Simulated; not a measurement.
# Rb(110) (Cmcm bulk, slab 9 Å thick): relaxation and tunnelling images, part 2 of 2

Aim: relax Rb(110) (Cmcm bulk, slab 9 Å thick), then simulate its STM images at several biases.

DFT LDA, scalar-relativistic, plane waves, PAW. Earlier steps stand in the parts before.

### Step 3. Densities by energy window

The windows are in eV from the zero of bias; a denser mesh resolves them.

Contents of input.yaml:

```yaml
crystal:
  lattice:
    - [5.11838505, 0.0, 0.0]
    - [0.0, 8.4480028, 0.0]
    - [0.0, 0.0, 27.2296128169]
  atoms:
    - { symbol: Rb, position: [0.26643434, 0.25, 0.3121601492] }
    - { symbol: Rb, position: [0.74992236, 0.75, 0.3640586305] }
    - { symbol: Rb, position: [0.77461269, 0.25, 0.4740507594] }
    - { symbol: Rb, position: [0.2643024923, 0.75, 0.5103224125] }
    - { symbol: Rb, position: [0.2713812447, 0.25, 0.6235385846] }
    - { symbol: Rb, position: [0.7683204446, 0.75, 0.6544877225] }
basis:
  ecutwfc: 420.0
  fft_grid_basis: typed
kpoints:
  mp_grid: { grid: [14, 9, 1] }
hamiltonian:
  xc: lda
scf:
  occupations: { method: gaussian, width: 0.1 }
output:
  forces: true
  eigenvalues: true
  band_densities:
    - { e_range: [-2.0, -1.0] }
    - { e_range: [-1.0, -0.5] }
    - { e_range: [-0.5, -0.25] }
    - { e_range: [-0.25, 0.0] }
    - { e_range: [0.0, 0.25] }
    - { e_range: [0.25, 0.5] }
    - { e_range: [0.5, 1.0] }
  band_residual_tolerance: 1.0e-05
  write_potential: true
  elf: true
  write_density: true
  volumetric_format: npy
efield:
  axis: 3
  dipole_correction: true
  ramp_width: 0.04
checkpoint:
  read: start.run
  write: ck
  compress: false
  write_wavefunctions: false
  write_every: 100000
```

The run is started by

```sh
$ dft run input.yaml --threads 1 --pin off --max-ram 2211MiB --backend cpu --events-out ev --progress --plain --runs-dir out
```

Output:

```text
Warning: RAYON_NUM_THREADS=1 ignored (pool sized by the plan → 1); use --threads N
Engine: dft, aarch64-unknown-linux-gnu
Pseudopotentials: kind: paw
Pseudopotential: Rb, paw, valence charge 9, recommended cutoff 420 eV (normal), Rb.paw
Functional definition: SPW92
  exchange = slater_x
  correlation = pw_c
Crystal: 6 atoms, lattice volume = 1177.412 Å³
Basis set: ecut = 420 eV, 23071 PW (Γ)
Bands: 33, of which v1, the nominal top of the filled ones, is band 27 counted from 1 (26 counted from 0)
Symmetry: 2 space group operations
Space group: Pm (ITA 6), of the structure as read, at distance tolerance 1.1e-4 Å
k-points: 40 of 126 (time reversal used)
Non-local potential: Rb, projectors of the file, l = 0: 3, l = 1: 2, l = 2: 2
PAW form: soft (Blöchl's): semilocal exchange-correlation on the pseudo side does not see the compensation charge
PAW frozen core: Rb, regenerated for the run's functional, and the local potential with it (the file was generated under x = pbe(κ = 0.804, μ = 0.2195149727645171), c = pbe(β = 0.06672455060314922))
PAW one-centre angular grid: Rb, 110 points (default); XC on 64 Gauss nodes
Initial density: read from a saved state, or passed on in memory by an earlier SCF of this step, an earlier step, the calling program or the single point that the run made first
Stability of the state it starts from, as read at its close in the unpolarized treatment: not read negative (Ritz values of 1 − χ₀K, real part plus size of imaginary part, from 1.1 to 1.3, by its mixing steps under the symmetry group of the SCF that read it)
Initial wavefunctions: pseudopotential atomic-orbital guess
Functional: x = slater, c = lda
iter 1 solved again at ethr=5.61e-5 eV; its pass at ethr=3.10e-3 eV (dr2=3.03e-2 eV) is discarded
SCF iter   1: F=—  HF=-19023.920754 eV  |F-HF|=—  |Δ(HF+E_count)|=         —  Δρ=3.02e-4  dr2=3.80e-2  ethr=5.61e-5  p=-0.003 e·Å  D=-4.96e-4 V/Å  ΔV_dip=0.01 eV  dr2_dipole=2.44e-3  V_vac-E_F(+/−)=2.44/2.43 eV  ⟨swp⟩=3.3  Hψ=10567  notcnv=0
efield: sawtooth ramp at fractional position 0.9800 (handed on by an earlier solve), width 0.0400; the density the first Hamiltonian is built on has a dipole p = -0.003 e·Å; the dipole correction subtracts the counter field D = -4.96e-4 V/Å, which shifts the + side's vacuum level by +0.01 eV against the − side's; the planar-averaged density in the ramp window peaks in size at 1.0e-6 e/Å³
eigensolver tolerance schedule calibrated: the retry pair's looser diagonalisation under-reported the residual by θ = 0.20 (0.12/decade); ethr = c·dr2/N_el runs at the constant in force after the calibration composes with the one it found (an armed cap, an earlier calibration), c = 7.4e-2
preconditioner: auto → LDOS  [metal: Δε(μ)=0.015 eV  Ē_g=1.552 eV  σ=0.100 eV  W_gap=0.08  n_scr=96 (ndim 8)  ℏωp=2.7 eV  f_vac=0.496  D(μ)=5.68/eV (n_scr^D=18)  β→1.0]
SCF iter   2: F=—  HF=-19023.916519 eV  |F-HF|=—  |Δ(HF+E_count)|=   4.24e-3  Δρ=9.04e-5  dr2=9.68e-4  ethr=5.23e-5  p=-0.006 e·Å  D=-9.94e-4 V/Å  ΔV_dip=0.03 eV  dr2_dipole=1.13e-5  V_vac-E_F(+/−)=2.40/2.37 eV  ⟨swp⟩=1.6  Hψ=1350  notcnv=0
SCF iter   3: F=—  HF=-19023.916450 eV  |F-HF|=—  |Δ(HF+E_count)|=   6.83e-5  Δρ=5.88e-5  dr2=7.00e-5  ethr=1.33e-6  p=-0.006 e·Å  D=-9.15e-4 V/Å  ΔV_dip=0.02 eV  dr2_dipole=5.68e-9  V_vac-E_F(+/−)=2.40/2.37 eV  ⟨swp⟩=2.4  Hψ=2102  notcnv=0
SCF iter   4: F=—  HF=-19023.916573 eV  |F-HF|=—  |Δ(HF+E_count)|=   1.22e-4  Δρ=2.13e-5  dr2=1.64e-5  ethr=9.65e-8  p=-0.006 e·Å  D=-8.82e-4 V/Å  ΔV_dip=0.02 eV  dr2_dipole=3.14e-8  V_vac-E_F(+/−)=2.40/2.37 eV  ⟨swp⟩=2.0  Hψ=2365  notcnv=0
SCF iter   5: F=—  HF=-19023.916570 eV  |F-HF|=—  |Δ(HF+E_count)|=   2.91e-6  Δρ=5.23e-6  dr2=1.27e-6  ethr=2.26e-8  p=-0.006 e·Å  D=-8.75e-4 V/Å  ΔV_dip=0.02 eV  dr2_dipole=2.38e-8  V_vac-E_F(+/−)=2.40/2.37 eV  ⟨swp⟩=2.0  Hψ=2017  notcnv=0
SCF iter   6: F=-19023.916570 eV  HF=-19023.916570 eV  |F-HF|=3.73e-8  |Δ(HF+E_count)|=   9.58e-8  Δρ=1.71e-6  dr2=7.20e-8  ethr=1.38e-10  p=-0.006 e·Å  D=-8.64e-4 V/Å  ΔV_dip=0.02 eV  dr2_dipole=6.16e-10  V_vac-E_F(+/−)=2.40/2.37 eV  ⟨swp⟩=28.1  Hψ=14428  notcnv=0
SCF 1 converged in 6 iterations: F = -19023.916570 eV  dr2 = 7.20e-8
NSCF: frozen V_eff on 36 k-points
efield: sawtooth ramp at fractional position 0.9800 (kept from the solve that this one continues, or follows in the run), width 0.0400; the density the first Hamiltonian is built on has a dipole p = -0.006 e·Å; the dipole correction subtracts the counter field D = -8.64e-4 V/Å, which shifts the + side's vacuum level by +0.02 eV against the − side's; the planar-averaged density in the ramp window peaks in size at 1.0e-6 e/Å³
WARN: The output density's exchange-correlation potential varies sharply where the density is thin. Do not read a vacuum level from v_tot or v_xc, or from such a field of the output density. On a cell that repeats whose density bears no net charge and no dipole along the vacuum's axis use v_es (v_loc + v_h of the components); under efield.dipole_correction with no amplitude use v_es + v_field, which holds any external_charges[].barrier, or the levels of the report's work_function block, which leave it out; under a non-zero efield.amplitude the vacuum is tilted and has no level; on a cell that repeats and bears such a dipole with no correction it is tilted too, and efield.dipole_correction with no amplitude gives each side of its ramp a level where efield: is served; in a cell that repeats whose density bears a net charge (total_charge, or a fill off its count) it is curved and has none; of a slab under crystal.periodic whose density bears no net charge use v_es, which has a level on each side, short of where the two are joined; of another it falls or rises all the way out and has none; of a slab beside external_charges read slab_vacuum_level instead, which it has where they leave it neutral. The grid or the basis barely resolves most such structure, and the values can differ between equally converged runs; as a rule a tighter scf.convergence.dr2_threshold does not remove it. Where the density itself ripples (under the LDA too) a higher basis.ecutwfc lessens it. The files hold the spikes' plane waves up to the density's cutoff. Files: v_tot_of_output_density and the like, and their columns of v_z.tsv (output.write_potential); v_xc_of_output_density and the like, and their columns of v_comp_z.tsv (output.write_potential_components). Measured: with its Gaussian average of σ = 0.25 Å subtracted twice, the exchange-correlation potential is over 0.1 eV at 5 of the grid points where the equally averaged density (valence and model cores) is under 1e-3 e/Å³, and 0.117 eV at the most among them, at an averaged density of 5.1e-6 e/Å³. The input density's (outcome.potential() and, of a run that writes arrays, v_tot and v_xc) is over 0.1 eV, so measured, at 5 points of its own thin density, 0.117 eV at the most. See output.write_potential in the manual, Limitations
SCF converged after 6 iterations
Free energy (F): -19023.916570 eV
Harris-Foulkes:  -19023.916570 eV  (|F-HF|=3.73e-8)
Internal energy: -19023.888622 eV  (E = F + TS)
E sigma→0 (E₀):  -19023.902596 eV
Entropy (-TS):   -0.027947 eV (-4.658 meV/atom)
Fermi energy:    -0.430322 eV
Dipole field:    D = -0.000877 V/Å  (p = -0.005709 e·Å, saw-weighted, corrected)
Work function:   Φ+ = 2.3981 eV   Φ− = 2.3742 eV
Levels:          The Fermi level and band energies are counted from a zero that moves with the ramp; work functions are not
--- Per-component energies (eV) ---
  E_band       = -843.936310
  E_kinetic    = 1144.537609
  E_local      = -13093.981696  (includes V_loc(G=0)·N_el)
  E_nonlocal   = 1067.668985
  E_hartree    = 5540.536987
  E_xc         = -763.227473
  E_vxc        = -803.741649  (∫ρ·V_xc dr)
  E_paw        = -15141.877127  (= ΣΔE_a)
  E_vpaw       = -239.487784  (= ΣTr[D̂ρ^β])
  E_aug_tail   = -0.000010  (compensation charges beyond the density's cutoff)
  E_efield     = 0.000003  (sawtooth field / dipole correction)
  E_vefield    = -0.013192  (∫n·V_field dr)
  E_ewald      = 2220.826544
  E_core_change = 1.627555  (= ΣΔE_core)
  E_smearing   = -0.027947  (= −TS)
  E_closure    = 0.000000  (closes the sum)
  Σ components = -19023.916570   (vs F -19023.916570, Δ=0.00e0)
--- Forces (eV/Å), atoms counted from 1 ---
  atom   1  Rb    -0.00393285     0.00000000     0.10045720
  atom   2  Rb     0.00898863     0.00000000    -0.01843401
  atom   3  Rb    -0.00492746     0.00000000    -0.04367371
  atom   4  Rb     0.00007236     0.00000000    -0.00075374
  atom   5  Rb    -0.00013143     0.00000000    -0.01678223
  atom   6  Rb    -0.00007126     0.00000000    -0.02082636
  max |Σ_I F_I| component: 1.28e-5 eV/Å
--- Band table (eV; the first three rows and the last of 40) ---
  k-point 0: bands = ["-29.5303", "-29.4816", "-29.3890", "-29.3819", "-29.2649", "-29.2547", "-13.6192", "-13.6079", "-13.5857", "-13.5668", "-13.5641", "-13.5221", "-13.4901", "-13.4828", "-13.4504", "-13.4431", "-13.4378", "-13.4340", "-13.3706", "-13.3382", "-13.3330", "-13.3296", "-13.3097", "-13.3027", "-2.2656", "-1.7276", "-0.9507", "-0.2768", "0.1524", "0.2398", "0.3186", "0.4774", "0.7430"]
  k-point 1: bands = ["-29.5303", "-29.4816", "-29.3890", "-29.3819", "-29.2649", "-29.2547", "-13.6193", "-13.6075", "-13.5858", "-13.5656", "-13.5640", "-13.5220", "-13.4901", "-13.4829", "-13.4507", "-13.4432", "-13.4389", "-13.4341", "-13.3691", "-13.3381", "-13.3330", "-13.3291", "-13.3102", "-13.3046", "-2.2328", "-1.6964", "-0.9231", "-0.4885", "0.0137", "0.1664", "0.4579", "0.7174", "0.7435"]
  k-point 2: bands = ["-29.5303", "-29.4816", "-29.3890", "-29.3819", "-29.2648", "-29.2548", "-13.6196", "-13.6063", "-13.5859", "-13.5639", "-13.5625", "-13.5216", "-13.4900", "-13.4832", "-13.4515", "-13.4433", "-13.4419", "-13.4345", "-13.3644", "-13.3379", "-13.3328", "-13.3277", "-13.3117", "-13.3099", "-2.1353", "-1.6036", "-0.8528", "-0.8234", "-0.3280", "0.1346", "0.4930", "0.8070", "0.8290"]
  k-point 39: bands = ["-29.5293", "-29.4805", "-29.3879", "-29.3808", "-29.2637", "-29.2538", "-13.6145", "-13.6095", "-13.6020", "-13.5793", "-13.5729", "-13.5588", "-13.4876", "-13.4840", "-13.4784", "-13.4734", "-13.4471", "-13.4389", "-13.3744", "-13.3695", "-13.3363", "-13.3335", "-13.3230", "-13.3177", "-0.2789", "-0.2675", "-0.0673", "-0.0476", "0.0316", "0.0422", "0.5717", "0.5862", "0.9058"]
--- Band densities, each state counted as filled ---
  window                                       electrons  max residual (eV)  cut levels
  e_range: [-2, -1]                             1.682540             3.5e-9           0
  e_range: [-1, -0.5]                           1.698413             3.5e-9           0
  e_range: [-0.5, -0.25]                        1.301587             3.4e-9           0
  e_range: [-0.25, 0]                           1.365079             5.0e-9           0
  e_range: [0, 0.25]                            1.349206             4.1e-6           0
  e_range: [0.25, 0.5]                          1.555556             3.4e-6           0
  e_range: [0.5, 1]                             3.571429             3.4e-6           0
```

It took 12 min on 1 thread of Arm Neoverse N1, shared host; peak memory 1.7 GiB.

This gives work function 2.40 eV (top face), 2.37 eV (bottom face); dipole along +c -0.006 e·Å per cell.

band_densities.tsv:

```
# window	n_electrons	max_residual_ev	n_cut_levels
# fermi_ev = -0.430322
# range_zeros_ev = -0.430322
# range_zeros_ev: from where a range's energies are measured, in spin up and in spin down where the run solves two channels
e_range_-2_-1	1.682540	3.500e-9	0
e_range_-1_-0.5	1.698413	3.510e-9	0
e_range_-0.5_-0.25	1.301587	3.380e-9	0
e_range_-0.25_0	1.365079	5.029e-9	0
e_range_0_0.25	1.349206	4.067e-6	0
e_range_0.25_0.5	1.555556	3.419e-6	0
e_range_0.5_1	3.571429	3.389e-6	0
```

### Step 4. Simulated images

Images follow the Tersoff–Hamann model: the current is the local density of the sample's states between the Fermi level and the bias, at the tip's centre.

Images at several biases, each described by its contrast.

```csv
bias,set point (e/Å³),corrugation,brightest over
−1.00 V,8.0 × 10⁻⁴,61 pm,top Rb atoms
−0.50 V,5.9 × 10⁻⁴,62 pm,top Rb atoms
−0.25 V,2.9 × 10⁻⁴,47 pm,top Rb atoms
+0.25 V,3.1 × 10⁻⁴,56 pm,top Rb atoms
+0.50 V,7.1 × 10⁻⁴,70 pm,top Rb atoms
+1.00 V,2.5 × 10⁻³,59 pm,top Rb atoms
```

The slab has states at the Fermi level, though not all of them need reach the top face. Its work function (top face) is 2.40 eV.

Constant-current image at a set point of 1.5 × 10⁻⁴ e/Å³, bias −0.25 V (filled states), over one surface cell. Columns run along a, rows up along b; exposed atoms at Rb (0.77, 0.75), Rb (0.27, 0.25).

Ten even steps from ' ' (0.00 pm) to '@' (42.56 pm):
```
++++++==========++++++++++++++++++++++++++++
**********++++****************########******
%%%%##################%%%%%%%%%%%%%%%%%%%%%%
%%%%%%%%%%######%%%%%%%%%%@@@@@@@@@@@@@@@@@@
@@@@%%%%%%%%%%%%%%%%%%@@@@@@@@@@@@@@@@@@@@@@
%%%%%%%%%%######%%%%%%%%%%@@@@@@@@@@@@@@@@@@
%%%%##################%%%%%%%%%%%%%%%%%%%%%%
**********++++****************########******
++++++==========++++++++++++++++++++++++++++
--------------------------------------------
::::::::::::::::::::::::::::::::::::::::::::
..........................                  
      ................                      
      ..............                        
..........................                  
......::::::::::::::........................
--------------------------------------------
============================================
```

The brightest spots lie over the top Rb atoms; the darkest points are over bridge points between Rb atoms. The corrugation is 43 pm at a mean tip height of 3.5 Å.

Constant-current image at a set point of 3.1 × 10⁻⁴ e/Å³, bias +0.25 V (empty states), over one surface cell. Columns run along a, rows up along b; exposed atoms at Rb (0.77, 0.75), Rb (0.27, 0.25).

Values in pm, 9 rows by 11 columns:
```
27.67 26.36 24.82 24.51 25.36 26.56 27.87 29.47 29.98 29.93 28.86
45.46 43.16 40.53 39.97 41.33 43.33 45.63 48.41 49.34 49.30 47.51
51.71 49.22 46.32 45.69 47.20 49.36 51.87 55.00 56.05 56.01 53.99
45.46 43.16 40.53 39.97 41.33 43.33 45.63 48.41 49.34 49.30 47.51
27.67 26.36 24.82 24.51 25.36 26.56 27.87 29.47 29.98 29.93 28.86
10.21 10.19 10.16 10.18 10.31 10.40 10.44 10.37 10.29 10.23 10.21
 1.99  2.79  3.65  3.88  3.59  3.02  2.25  1.06  0.58  0.52  1.22
 4.03  4.62  5.26  5.42  5.24  4.85  4.28  3.39  3.01  2.95  3.45
16.31 15.78 15.17 15.06 15.47 15.99 16.54 17.15 17.31 17.26 16.80
```

The brightest spots lie over the top Rb atoms; the darkest points are over bridge points between Rb atoms. The corrugation is 56 pm at a mean tip height of 3.0 Å.

### Step 5. More from the same densities

Decay of the current with height.

Near 4 Å the plane average falls as exp(−1.51 z/Å), a factor of 4.5 per ångström, which gives an apparent barrier of 2.2 eV (0.952 eV Å² times the slope squared). The vacuum level lies 2.40 eV above zero bias. 

Shares of each window's states by atomic plane (%), top plane first:

| window (eV) | states | 1 Rb | 2 Rb | 3 Rb | 4 Rb | 5 Rb | 6 Rb |
| --- | --- | --- | --- | --- | --- | --- | --- |
| -2 to -1 | 1.68 | 13 | 19 | 19 | 18 | 19 | 11 |
| -1 to -0.5 | 1.70 | 15 | 19 | 15 | 14 | 21 | 15 |
| -0.5 to -0.25 | 1.30 | 19 | 15 | 15 | 15 | 16 | 20 |
| -0.25 to +0 | 1.37 | 18 | 16 | 16 | 16 | 17 | 18 |
| +0 to +0.25 | 1.35 | 18 | 15 | 16 | 16 | 16 | 17 |
| +0.25 to +0.5 | 1.56 | 19 | 16 | 15 | 15 | 17 | 18 |
| +0.5 to +1 | 3.57 | 20 | 14 | 16 | 15 | 15 | 20 |

### Step 6. Summary of results

The summary covers parts 1 to 2.

```
                            quantity         value
             work function, top face       2.40 eV
         gap of the slab on its mesh  none (metal)
corrugation at −0.25 V, tip 3.5 Å up         43 pm
corrugation at +0.25 V, tip 3.0 Å up         56 pm
```

What this shows: At −0.25 V the brightest spots lie over the top Rb atoms; the darkest points are over bridge points between Rb atoms. At +0.25 V the brightest spots lie over the top Rb atoms; the darkest points are over bridge points between Rb atoms. A real tip's own states and forces would change the contrast.
